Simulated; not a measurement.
# C₂H₉BO₄: single points with varied inputs, part 2 of 2

Gaussian basis; the settings change from run to run. The steps go on from the part before.

## (9) revPBE0/def2-mTZVPP

Set apart from the defaults: atoms shaken by 0.15 Å, D3(BJ) with three-body dispersion, high accuracy.

Contents of in.yaml:

```yaml
crystal:
  periodic: [false, false, false]
  atoms:
    - {symbol: C, position_ang: [1.063503, 0.422588, 1.338334]}
    - {symbol: O, position_ang: [1.285147, 0.150411, -0.129530]}
    - {symbol: C, position_ang: [1.350721, -1.060950, 0.042833]}
    - {symbol: B, position_ang: [-1.674141, 0.584216, -0.779110]}
    - {symbol: O, position_ang: [-1.275829, -0.252252, -2.276449]}
    - {symbol: O, position_ang: [-1.253070, 2.207734, -0.861459]}
    - {symbol: O, position_ang: [-1.852218, -0.266120, 0.557710]}
    - {symbol: H, position_ang: [0.636820, -0.135840, 2.337015]}
    - {symbol: H, position_ang: [2.052768, 0.102674, 1.972819]}
    - {symbol: H, position_ang: [1.123556, 1.622739, 1.505080]}
    - {symbol: H, position_ang: [1.198521, -1.492633, -1.250397]}
    - {symbol: H, position_ang: [0.663775, -1.999080, 0.256066]}
    - {symbol: H, position_ang: [2.200042, -1.718336, 0.424148]}
    - {symbol: H, position_ang: [-1.522658, -0.913879, -1.897112]}
    - {symbol: H, position_ang: [-0.931417, 2.274292, -1.578108]}
    - {symbol: H, position_ang: [-2.122783, 0.556617, 0.728497]}
basis:
  gaussian: {orbitals: def2-mTZVPP}
hamiltonian: {xc: {name: revPBE0}, dispersion: d3bjatm}
accuracy: high
output: {forces: true}
```

Command:

```sh
$ dft run in.yaml --threads 4 --pin off --events-out ev --progress --plain --max-ram 11315MiB
```

Standard output (excerpt; [...] marks lines left out):

```text
Functional definition: revPBE0
  name "revPBE0"
  cite "Zhang & Yang, Phys. Rev. Lett. 80, 890 (1998) doi:10.1103/PhysRevLett.80.890"
  cite "Adamo & Barone, J. Chem. Phys. 110, 6158 (1999) doi:10.1063/1.478522"
  cite "Perdew, Burke & Ernzerhof, Phys. Rev. Lett. 77, 3865 (1996) doi:10.1103/PhysRevLett.77.3865"
[...]
4370 factors; integrals over basis functions are off by at most 6.4e-8 eV
[...]
mean field -11074.73622950 eV, -406.9890497083 hartree, gradient 4.1e-8 eV, S^2 0.000000; 0 other end points of the search recorded, 0 dependent functions left out
[...]
reference -11074.73623353 eV, -406.9890498566 hartree; 29, 29 occupied and 169, 169 virtual orbitals, 4370 factors
Total energy: -11075.31789206 eV, -407.0104254130 hartree
Atom 0 at     1.063503     0.422588     1.338334 Å, force     4.088310     4.409456     4.967826 eV/Å
[...]
Atom 6 at    -1.852218    -0.266120     0.557710 Å, force     1.780359    -1.220144    -7.257850 eV/Å
Atom 7 at     0.636820    -0.135840     2.337015 Å, force    -1.585340     0.649874    -3.807248 eV/Å
Atom 8 at     2.052768     0.102674     1.972819 Å, force    -0.595916     1.032219    -2.445956 eV/Å
Atom 9 at     1.123556     1.622739     1.505080 Å, force    -0.746052    -2.918146    -0.447476 eV/Å
Atom 10 at     1.198521    -1.492633    -1.250397 Å, force     1.281163     0.548737     2.821214 eV/Å
Atom 11 at     0.663775    -1.999080     0.256066 Å, force    -1.327908     3.128539     0.910628 eV/Å
Atom 12 at     2.200042    -1.718336     0.424148 Å, force     0.715082     2.254130    -0.286161 eV/Å
Atom 13 at    -1.522658    -0.913879    -1.897112 Å, force    -4.378066   -13.723843     6.183853 eV/Å
Atom 14 at    -0.931417     2.274292    -1.578108 Å, force     7.013183     1.320054   -16.032333 eV/Å
Atom 15 at    -2.122783     0.556617     0.728497 Å, force    -2.467908     5.470865     4.398418 eV/Å
Dipole moment:    -0.157037    -0.020486     0.554901 e Å
```

It took 8 s on 4 threads of Intel Xeon 6975P-C, shared host; peak memory 1.3 GiB.

Largest force 20.523 eV/Å, dipole 2.77 D.

## (10) r2SCAN/def2-TZVP

This run has coordinates scaled by 1.12, a point charge of 1.00 e beside it, relativity set to scalar.

Contents of in.yaml:

```yaml
crystal:
  periodic: [false, false, false]
  atoms:
    - {symbol: C, position_ang: [1.245938, 0.494176, 1.532214]}
    - {symbol: O, position_ang: [1.206228, 0.086876, 0.018470]}
    - {symbol: C, position_ang: [1.459604, -1.446468, -0.192247]}
    - {symbol: B, position_ang: [-1.731629, 0.649361, -0.903080]}
    - {symbol: O, position_ang: [-1.498754, -0.051991, -2.244756]}
    - {symbol: O, position_ang: [-1.482051, 2.152336, -0.758467]}
    - {symbol: O, position_ang: [-2.313992, -0.141984, 0.276509]}
    - {symbol: H, position_ang: [0.420068, -0.140771, 2.188435]}
    - {symbol: H, position_ang: [2.358998, 0.300318, 2.020665]}
    - {symbol: H, position_ang: [0.979843, 1.683941, 1.599082]}
    - {symbol: H, position_ang: [1.420030, -1.663037, -1.393216]}
    - {symbol: H, position_ang: [0.597396, -2.122218, 0.369364]}
    - {symbol: H, position_ang: [2.562120, -1.783828, 0.238791]}
    - {symbol: H, position_ang: [-1.755577, -1.094145, -2.199224]}
    - {symbol: H, position_ang: [-1.032618, 2.569021, -1.641045]}
    - {symbol: H, position_ang: [-2.461253, 0.482992, 1.138006]}
basis:
  gaussian: {orbitals: def2-TZVP, point_charges: [{charge: 1.00, position_ang: [6.996, -0.871, -0.678]}]}
hamiltonian: {xc: {name: r2SCAN}, pseudopotentials: {relativity: scalar}}
output: {forces: true}
```

Same command.

Standard output (excerpt; [...] marks lines left out):

```text
Functional definition: r2SCAN
  name "r2SCAN"
  cite "Furness, Kaplan, Ning, Perdew & Sun, J. Phys. Chem. Lett. 11, 8208 (2020) doi:10.1021/acs.jpclett.0c02405"
  cite "Furness, Kaplan, Ning, Perdew & Sun, J. Phys. Chem. Lett. 11, 9248 (2020) doi:10.1021/acs.jpclett.0c03077"
  parent r2scan
[...]
1529 factors; their error is unknown
[...]
mean field -11090.17205914 eV, -407.5563059849 hartree, gradient 3.3e-5 eV, S^2 0.000000; 0 other end points of the search recorded, 0 dependent functions left out
[...]
reference -11090.17207452 eV, -407.5563065499 hartree; 29, 29 occupied and 242, 242 virtual orbitals, 1529 factors
Total energy: -11090.17207452 eV, -407.5563065499 hartree
Relativity: scalar
Atom 0 at     1.245938     0.494176     1.532214 Å, force    -0.130319    -0.248332     0.208164 eV/Å
[...]
Atom 6 at    -2.313992    -0.141984     0.276509 Å, force     1.248234     4.197429    -0.507038 eV/Å
Atom 7 at     0.420068    -0.140771     2.188435 Å, force     2.077943     1.539476    -1.821985 eV/Å
Atom 8 at     2.358998     0.300318     2.020665 Å, force    -2.712120     0.413685    -1.349122 eV/Å
Atom 9 at     0.979843     1.683941     1.599082 Å, force     0.668489    -3.128225    -0.480213 eV/Å
Atom 10 at     1.420030    -1.663037    -1.393216 Å, force     0.025148     0.845932     3.087092 eV/Å
Atom 11 at     0.597396    -2.122218     0.369364 Å, force     2.176964     1.854828    -1.378705 eV/Å
Atom 12 at     2.562120    -1.783828     0.238791 Å, force    -2.661931     0.948763    -0.951944 eV/Å
Atom 13 at    -1.755577    -1.094145    -2.199224 Å, force     0.780756     3.843617     0.209852 eV/Å
Atom 14 at    -1.032618     2.569021    -1.641045 Å, force    -1.687031    -1.859499     3.029747 eV/Å
Atom 15 at    -2.461253     0.482992     1.138006 Å, force     0.634956    -1.956495    -3.337948 eV/Å
Dipole moment:    -0.057555    -0.161317     0.267379 e Å
```

Wall time 3 s (4 threads of Intel Xeon 6975P-C, shared host).

Largest force 4.434 eV/Å, dipole 1.53 D.

## (11) All runs side by side

```tsv
level	charge	multiplicity	geometry	functions	energy (eV)	time
PBE0-DH/aug-cc-pVDZ	1	2	relaxed	242	-11067.853	77 s
r2SCAN/def2-mTZVPP	0	1	relaxed	198	-11087.685	2.2 s
revPBE/def2-SVP	0	1	relaxed	143	-11077.011	0.8 s
r2SCANh/6-31++G**	0	1	relaxed	187	-11083.428	10 s
SPW92/STO-3G	1	2	shaken	44	-10844.547	2.7 s
SVWN5/def2-SVPD	0	1	shaken	224	-10980.386	1.1 s
PBE0/aug-cc-pVTZ	0	3	shaken	529	-11072.831	36 s
revPBE0/def2-mTZVPP	0	1	shaken	198	-11075.318	8 s
r2SCAN/def2-TZVP	0	1	scaled, point charge	271	-11090.172	3 s
```

## (12) Outcome

The summary covers parts 1 to 2.

| quantity | value |
| --- | --- |
| runs | 9 |
| quickest | revPBE/def2-SVP, 0.8 s |
| slowest | PBE0-DH/aug-cc-pVDZ, 77 s |
| spread of total energies, same state and geometry | 10.7 eV |
| dipole, same state and geometry | 1.36 to 1.57 D |

**Reading.** PBE0-DH/aug-cc-pVDZ took 96 times as long as revPBE/def2-SVP. The jobs differ in tasks and options as well as level. At the PBE0-D4/def2-TZVP geometry and in the same state, the sound runs without point charges leave forces up to 0.83 eV/Å (revPBE/def2-SVP), against 49.7 eV/Å where the atoms were moved. At that geometry and state the dipole changes by 15 % between the lowest and highest value.
